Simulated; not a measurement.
**MgZrC: a trial structure relaxed**

The task: take a trial cell of MgZrC to zero force and stress.

Method: DFT PBE, scalar-relativistic, plane waves, PAW.

## Step 1: The system as given

Symmetry: P-6m2, No. 187, hexagonal system. Conventional cell: a = 4.081 Å, b = 4.081 Å, c = 3.254 Å, α = 90.00°, β = 90.00°, γ = 120.00°. Mg (site symmetry -6m2) is surrounded by 3 C at 2.36 Å. Zr (site symmetry -6m2) has 6 Mg at 2.86 Å and 6 C at 2.86 Å and 2 Zr at 3.25 Å as nearest neighbours. C (site symmetry -6m2) has 3 Mg at 2.36 Å and 6 Zr at 2.86 Å as nearest neighbours.

As a file:

```
Mg Zr C
1.0
     4.08127    0.00000    0.00000
    -2.04064    3.53449    0.00000
     0.00000    0.00000    3.25376
Mg Zr C
1 1 1
Direct
  0.66667 0.33333 0.50000
  0.00000 0.00000 0.00000
  0.33333 0.66667 0.50000
```

A structure generator made this guess: species swapped into a database cell of ErAlGa (P-6m2, No. 187), with Zr on the Er sites, C on the Al sites and Mg on the Ga sites. Lengths come from tabulated atomic sizes and are only a guess.

## Step 2: A first look at the guess

Contents of input.yaml:

```yaml
crystal:
  lattice:
    - [4.08127409, 0.0, 0.0]
    - [-2.04063705, 3.53448704, 0.0]
    - [0.0, 0.0, 3.25376228]
  atoms:
    - { symbol: Mg, position: [0.66666667, 0.33333333, 0.5] }
    - { symbol: Zr, position: [0.0, 0.0, 0.0] }
    - { symbol: C, position: [0.33333333, 0.66666667, 0.5] }
basis:
  ecutwfc: 420
kpoints:
  mp_grid: { grid: [6, 6, 6] }
hamiltonian:
  xc: pbe
scf:
  occupations: { method: gaussian, width: 0.1 }
  lower_state_search: "off"
output:
  forces: true
  stress: true
  eigenvalues: true
```

The run is started by

```
> dft run input.yaml --threads 1 --pin off --max-ram 2560MiB --backend cpu --events-out ev --progress --plain --runs-dir out
```

Standard output, shortened:

```text
Warning: RAYON_NUM_THREADS=1 ignored (pool sized by the plan → 1); use --threads N
[...]
Pseudopotentials: kind: paw
Pseudopotential: Mg, paw, valence charge 10, recommended cutoff 420 eV (normal), Mg.paw
Pseudopotential: Zr, paw, valence charge 12, recommended cutoff 420 eV (normal), Zr.paw
Pseudopotential: C, paw, valence charge 4, recommended cutoff 420 eV (normal), C.paw
Functional definition: PBE
[...]
Crystal: 3 atoms, lattice volume = 46.936 Å³
Basis set: ecut = 420 eV, 911 PW (Γ), exchange–correlation on 60×60×48 points (8 copies of the dense FFT grid, shifted against one another)
Bands: 17, of which v1, the nominal top of the filled ones, is band 13 counted from 1 (12 counted from 0)
Symmetry: 12 space group operations
[...]
Free energy (F): -6356.595837 eV
[...]
E sigma→0 (E₀):  -6356.594335 eV
Entropy (-TS):   -0.003005 eV (-1.002 meV/atom)
Fermi energy:    11.488155 eV
[...]
--- Forces (eV/Å), atoms counted from 1 ---
  atom   1  Mg     0.00000000     0.00000000     0.00000000
  atom   2  Zr    -0.00000000    -0.00000000     0.00000000
  atom   3  C     -0.00000000    -0.00000000     0.00000000
[...]
--- Stress (GPa, compression-positive) ---
      -22.497201       0.000000       0.000000
       -0.000000     -22.497201       0.000000
        0.000000       0.000000      11.085233
  P = ⅓ Tr σ = -11.3031 GPa (-113.031 kbar)
--- Band table (eV; the first three rows and the last of 28) ---
  k-point 0: bands = ["-63.8220", "-38.0819", "-30.5849", "-30.5849", "-30.5610", "-16.0820", "-16.0820", "-15.8903", "0.4111", "8.5422", "8.5422", "9.6929", "10.2963", "11.9220", "13.4409", "13.4409", "13.6930"]
[...]
```

It took 2.1 s on 1 thread of Arm Neoverse V1, shared host; peak memory 0.31 GiB.

The probe gives pressure -11.3 GPa, largest force 0.00 eV/Å, gap on this mesh none (metal). A guess like this is first relaxed loosely on the coarse mesh.

[end of part 1 of 3]
